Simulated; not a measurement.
# GaNH+ (triplet): one geometry, many settings

Aim: run GaNH+ (triplet) at one geometry under a spread of methods and options, and see what each costs and gives.

Method: the settings change from run to run; program: unnamed code, Gaussian basis.

24 further runs of the same task are left out: 6 for a known fault of the program, 6 that didn't finish, 12 set aside as unsound or not needed. Runs told in other sessions of the task aren't counted.

## 1. The system

The geometry is a PBE0/def2-TZVP stationary point (not a proven minimum) of the parent state, kept for this charge and spin. No spin-orbit coupling is included. The filled d shell of Ga may be among the frozen orbitals whatever the setting's name suggests.

3 atoms, charge 1, spin multiplicity 3.

Atoms are counted from 1 here; the program's logs count them from 0.

Bond lengths: N1–Ga2 1.985 Å, Ga2–H3 1.616 Å. Angles: N1–Ga2–H3 112.7°.

Geometry (Å):

```xyz
3

N     0.0000    0.0939    1.6619
Ga    0.0000   -0.0392   -0.3188
H     0.0000    1.4056   -1.0417
```

## 2. FCI/STO-3G

File in.yaml:

```yaml
crystal:
  periodic: [false, false, false]
  atoms:
    - {symbol: N, position_ang: [0.000000, 0.093904, 1.661900]}
    - {symbol: Ga, position_ang: [0.000000, -0.039184, -0.318801]}
    - {symbol: H, position_ang: [0.000000, 1.405604, -1.041722]}
basis:
  gaussian: {orbitals: STO-3G}
total_charge: 1
magnetization: {spin_polarized: false, initial_magnetization: 2}
correlation: {method: fci, electrons: outside_noble_gas}
```

Run with:

```sh
$ dft run in.yaml --threads 1 --pin off --events-out ev --progress --plain --max-ram 2393MiB
```

Standard output:

```text
Functional definition: HF
  name "HF"
  cite "Fock, Z. Phys. 61, 126 (1930) doi:10.1007/BF01340294"
  parent pbe
  exchange = exact_x
  correlation = 0
314 factors; integrals over basis functions are off by at most 4.6e-8 eV
mean field evaluation 1: about -53121.8459 eV, gradient 1.1e2 eV
mean field evaluation 2: about -53121.8635 eV, gradient 1.1e2 eV
mean field evaluation 4: about -53191.2440 eV, gradient 2.3e1 eV
mean field evaluation 8: about -53194.5265 eV, gradient 2.8e0 eV
mean field evaluation 16: about -53194.7538 eV, gradient 5.4e-2 eV
mean field evaluation 32: about -53195.2182 eV, gradient 1.3e-3 eV
mean field evaluation 64: about -53194.5090 eV, gradient 4.4e-7 eV
mean field evaluation 96: about -53195.1105 eV, gradient 6.4e0 eV
mean field evaluation 128: about -53193.9038 eV, gradient 1.1e1 eV
mean field evaluation 160: about -53195.3878 eV, gradient 8.3e-2 eV
mean field evaluation 192: about -53195.9299 eV, gradient 1.6e-1 eV
mean field evaluation 224: about -53195.9254 eV, gradient 3.0e-1 eV
mean field evaluation 256: about -53195.3844 eV, gradient 2.4e-2 eV
mean field evaluation 288: about -53195.6005 eV, gradient 3.8e-1 eV
mean field evaluation 320: about -53192.1960 eV, gradient 6.0e0 eV
mean field evaluation 352: about -53195.3719 eV, gradient 3.1e-1 eV
mean field evaluation 384: about -53195.2013 eV, gradient 5.7e-2 eV
mean field -53195.93298486 eV, -1954.9144796951 hartree, gradient 1.4e-6 eV, S^2 2.000000; 28 other end points of the search recorded, 0 dependent functions left out
mean field evaluation 416: about -53198.2752 eV, gradient 6.1e-4 eV
determinant -53195.93298486 eV, -1954.9144796951 hartree, with singles and doubles -53198.20035039 eV, -1954.9978038415 hartree
determinant -53195.76389777 eV, -1954.9082658592 hartree, with singles and doubles -53198.19216508 eV, -1954.9975030371 hartree
determinant -53195.38445879 eV, -1954.8943217339 hartree, with singles and doubles -53197.29518920 eV, -1954.9645397812 hartree
determinant -53195.21821436 eV, -1954.8882123637 hartree, with singles and doubles -53197.35822456 eV, -1954.9668562882 hartree
determinant -53194.91734805 eV, -1954.8771557309 hartree, with singles and doubles -53197.37582067 eV, -1954.9675029331 hartree
determinant -53194.75381339 eV, -1954.8711459429 hartree, with singles and doubles -53196.80162436 eV, -1954.9464016079 hartree
determinant -53194.67869288 eV, -1954.8683853153 hartree, with singles and doubles -53196.13997717 eV, -1954.9220865224 hartree
determinant -53194.50901112 eV, -1954.8621496256 hartree, with singles and doubles -53196.22846757 eV, -1954.9253384845 hartree
determinant -53194.48019744 eV, -1954.8610907421 hartree, with singles and doubles -53196.04462168 eV, -1954.9185822728 hartree
determinant -53195.93298486 eV, -1954.9144796951 hartree, with singles and doubles -53198.19439021 eV, -1954.9975848091 hartree
determinant -53195.76389777 eV, -1954.9082658592 hartree, with singles and doubles -53198.20346390 eV, -1954.9979182608 hartree
unrestricted determinant -53198.27521978 eV, -1955.0005552407 hartree, S^2 3.7165
15 core orbitals not correlated: weight in the atoms' cores, before any rotation towards them, 0.164 or more for the frozen orbitals, at most 0.988 for the correlated occupied ones
reference -53195.93298486 eV, -1954.9144796951 hartree; 5, 3 occupied and 4, 6 virtual orbitals, 314 factors
state -53198.35069256 eV, -1955.0033288143 hartree
15 core orbitals not correlated: weight in the atoms' cores, before any rotation towards them, 0.277 or more for the frozen orbitals, at most 1.000 for the correlated occupied ones
state -53197.49002629 eV, -1954.9716999123 hartree
Total energy: -53198.35069256 eV, -1955.0033288143 hartree
```

Wall time 2.9 s (1 thread of Arm Neoverse V2, shared host).

From the report: 7,840 determinants, symmetry A''.

## 3. NEVPT2(4,6)/6-31G*

Edit in.yaml of step 2 so:

```diff
@@ -7,5 +7,7 @@
 basis:
-  gaussian: {orbitals: STO-3G}
+  gaussian: {orbitals: "6-31G*"}
 total_charge: 1
 magnetization: {spin_polarized: false, initial_magnetization: 2}
-correlation: {method: fci, electrons: outside_noble_gas}
+correlation: {method: sc_nevpt2, electrons: outside_noble_gas, active_space: {window: {electrons: 4, orbitals: 6}}}
+accuracy: high
+output: {forces: true}
```

The command is unchanged.

Standard output:

```text
Functional definition: HF
  name "HF"
  cite "Fock, Z. Phys. 61, 126 (1930) doi:10.1007/BF01340294"
  parent pbe
  exchange = exact_x
  correlation = 0
920 factors; integrals over basis functions are off by at most 4.1e-9 eV
mean field evaluation 1: about -53802.7690 eV, gradient 4.3e1 eV
mean field evaluation 2: about -53802.8073 eV, gradient 4.3e1 eV
mean field evaluation 4: about -53810.9296 eV, gradient 1.5e1 eV
mean field evaluation 8: about -53812.8140 eV, gradient 1.8e0 eV
mean field evaluation 16: about -53812.8682 eV, gradient 5.7e-6 eV
mean field evaluation 32: about -53810.7662 eV, gradient 4.7e-6 eV
mean field evaluation 64: about -53809.9473 eV, gradient 1.8e-8 eV
mean field evaluation 96: about -53812.8663 eV, gradient 2.6e-1 eV
mean field evaluation 128: about -53807.6155 eV, gradient 8.0e0 eV
mean field -53812.86818648 eV, -1977.5864301811 hartree, gradient 2.4e-8 eV, S^2 2.000000; 9 other end points of the search recorded, 0 dependent functions left out
reference -53812.86818648 eV, -1977.5864301811 hartree; 20, 18 occupied and 32, 34 virtual orbitals, 920 factors
state -53814.46211816 eV, -1977.6450060898 hartree
state -53814.46211816 eV, -1977.6450060898 hartree; corrected -53817.29214356 eV, -1977.7490076052 hartree
the calculation of the forces begins
Total energy: -53817.29214356 eV, -1977.7490076052 hartree
Atom 0 at     0.000000     0.093904     1.661900 Å, force     0.000000    -0.533392     0.416302 eV/Å
Atom 1 at     0.000000    -0.039184    -0.318801 Å, force     0.000000     1.354624    -0.057627 eV/Å
Atom 2 at     0.000000     1.405604    -1.041722 Å, force    -0.000000    -0.821231    -0.358676 eV/Å
Dipole moment:    -0.000000    -0.207734    -0.357442 e Å
```

It took 8 s on 1 thread of Arm Neoverse V2, shared host.

From the report: 112 determinants; active occupations 1.86, 0.99, 0.99, 0.14, 0.01, 0.01.

## 4. BCCD on ROHF/cc-pVDZ

File in.yaml:

```yaml
crystal:
  periodic: [false, false, false]
  atoms:
    - {symbol: N, position_ang: [0.000000, 0.093904, 1.661900]}
    - {symbol: Ga, position_ang: [0.000000, -0.039184, -0.318801]}
    - {symbol: H, position_ang: [0.000000, 1.405604, -1.041722]}
basis:
  gaussian: {orbitals: cc-pVDZ, fitting: {mean_field: def2-universal-jkfit}}
total_charge: 1
magnetization: {spin_polarized: false, initial_magnetization: 2}
correlation: {method: bccd, electrons: outside_noble_gas}
output: {forces: true}
```

Same command.

Standard output:

```text
Functional definition: HF
  name "HF"
  cite "Fock, Z. Phys. 61, 126 (1930) doi:10.1007/BF01340294"
  parent pbe
  exchange = exact_x
  correlation = 0
361 factors; integrals over basis functions are off by at most 4.1e-1 eV
mean field evaluation 1: about -53810.5764 eV, gradient 4.1e1 eV
mean field evaluation 2: about -53777.1529 eV, gradient 7.3e1 eV
mean field evaluation 4: about -53819.1306 eV, gradient 9.3e0 eV
mean field evaluation 8: about -53819.8233 eV, gradient 3.9e-1 eV
mean field evaluation 16: about -53819.7329 eV, gradient 1.4e0 eV
mean field evaluation 32: about -53819.8287 eV, gradient 4.7e-3 eV
mean field evaluation 64: about -53819.8270 eV, gradient 3.2e-1 eV
mean field evaluation 96: about -53817.7586 eV, gradient 2.7e-2 eV
mean field evaluation 128: about -53816.9206 eV, gradient 1.0e-1 eV
mean field evaluation 160: about -53816.9222 eV, gradient 1.5e-4 eV
mean field evaluation 192: about -53817.7586 eV, gradient 6.9e-4 eV
mean field evaluation 224: about -53813.9087 eV, gradient 7.9e-1 eV
mean field evaluation 256: about -53811.6398 eV, gradient 3.4e0 eV
mean field evaluation 288: about -53810.4050 eV, gradient 8.1e0 eV
mean field evaluation 320: about -53811.1755 eV, gradient 2.4e-3 eV
mean field evaluation 352: about -53813.3007 eV, gradient 2.5e0 eV
mean field evaluation 384: about -53819.8287 eV, gradient 1.4e-2 eV
mean field evaluation 416: about -53816.9222 eV, gradient 6.0e-3 eV
mean field evaluation 448: about -53815.7934 eV, gradient 2.9e-1 eV
mean field evaluation 480: about -53818.2690 eV, gradient 1.1e1 eV
mean field evaluation 512: about -53817.7586 eV, gradient 1.2e-6 eV
mean field -53819.82871629 eV, -1977.8422249333 hartree, gradient 2.6e-6 eV, S^2 2.000000; 10 other end points of the search recorded, 0 dependent functions left out
mean field evaluation 544: about -53820.7348 eV, gradient 3.1e-3 eV
mean field evaluation 576: about -53817.6763 eV, gradient 3.4e0 eV
mean field evaluation 608: about -53820.5819 eV, gradient 2.0e0 eV
determinant -53819.82871629 eV, -1977.8422249333 hartree, with singles and doubles -53824.93521868 eV, -1978.0298854350 hartree
determinant -53817.75858887 eV, -1977.7661491541 hartree, with singles and doubles -53822.87447384 eV, -1977.9541544592 hartree
determinant -53817.71126028 eV, -1977.7644098603 hartree, with singles and doubles -53822.81008175 eV, -1977.9517880934 hartree
determinant -53816.92220630 eV, -1977.7354126613 hartree, with singles and doubles -53821.26674297 eV, -1977.8950714391 hartree
determinant -53819.26944501 eV, -1977.8216720930 hartree, with singles and doubles -53824.94218782 eV, -1978.0301415462 hartree
determinant -53819.26944501 eV, -1977.8216720930 hartree, with singles and doubles -53824.94717140 eV, -1978.0303246893 hartree
determinant -53819.82871629 eV, -1977.8422249333 hartree, with singles and doubles -53824.95096128 eV, -1978.0304639648 hartree
unrestricted determinant -53820.73478118 eV, -1977.8755222042 hartree, S^2 2.7309
15 core orbitals not correlated: weight in the atoms' cores, before any rotation towards them, 0.991 or more for the frozen orbitals, at most 0.018 for the correlated occupied ones
reference -53819.82871629 eV, -1977.8422249333 hartree; 5, 3 occupied and 26, 28 virtual orbitals, 361 factors
second order -4.03408311 eV of doubles, -0.10940694 eV of singles
cycle   1  -5.12682388 eV  change   -4.6e-3 eV  update   3.3e-2
cycle   2  -5.13611773 eV  change   -9.3e-3 eV  update   1.3e-2
cycle   3  -5.13243814 eV  change    3.7e-3 eV  update   9.8e-3
cycle   4  -5.12889431 eV  change    3.5e-3 eV  update   7.0e-3
cycle   5  -5.13362910 eV  change   -4.7e-3 eV  update   5.3e-3
cycle   6  -5.13230688 eV  change    1.3e-3 eV  update   3.2e-3
cycle   7  -5.13108428 eV  change    1.2e-3 eV  update   1.7e-3
cycle   8  -5.13072918 eV  change    3.6e-4 eV  update   9.2e-4
cycle   9  -5.13004793 eV  change    6.8e-4 eV  update   5.1e-4
cycle  10  -5.12989990 eV  change    1.5e-4 eV  update   2.9e-4
cycle  11  -5.12974001 eV  change    1.6e-4 eV  update   1.7e-4
cycle  12  -5.12963895 eV  change    1.0e-4 eV  update   9.0e-5
cycle  13  -5.12965838 eV  change   -1.9e-5 eV  update   4.5e-5
cycle  14  -5.12962547 eV  change    3.3e-5 eV  update   2.4e-5
cycle  15  -5.12962086 eV  change    4.6e-6 eV  update   1.4e-5
cycle  16  -5.12961869 eV  change    2.2e-6 eV  update   9.2e-6
cycle  17  -5.12961749 eV  change    1.2e-6 eV  update   6.0e-6
cycle  18  -5.12961839 eV  change   -9.0e-7 eV  update   4.0e-6
cycle  19  -5.12961724 eV  change    1.1e-6 eV  update   2.6e-6
cycle  20  -5.12961659 eV  change    6.5e-7 eV  update   1.5e-6
cycle  21  -5.12961654 eV  change    4.9e-8 eV  update   6.6e-7
WARN: the results are in doubt because among natural orbitals full CI differs from the method by -0.103 eV
the calculation of the forces begins
Total energy: -53824.95833283 eV, -1978.0307348642 hartree
Atom 0 at     0.000000     0.093904     1.661900 Å, force     0.000000    -0.513610     0.450520 eV/Å
Atom 1 at     0.000000    -0.039184    -0.318801 Å, force    -0.000000     1.184623    -0.040647 eV/Å
Atom 2 at     0.000000     1.405604    -1.041722 Å, force     0.000000    -0.671012    -0.409873 eV/Å
Dipole moment:    -0.000000    -0.215358    -0.363928 e Å
In doubt: among natural orbitals full CI differs from the method by -0.103 eV
```

Run time: 7.5 s. Hardware: 1 thread of Arm Neoverse V2, shared host.

From the report: correlation -5.1296 eV; largest double amplitude 0.07. The program marks this result as in doubt; its last lines say why.

(Part 1 of 2 ends here.)
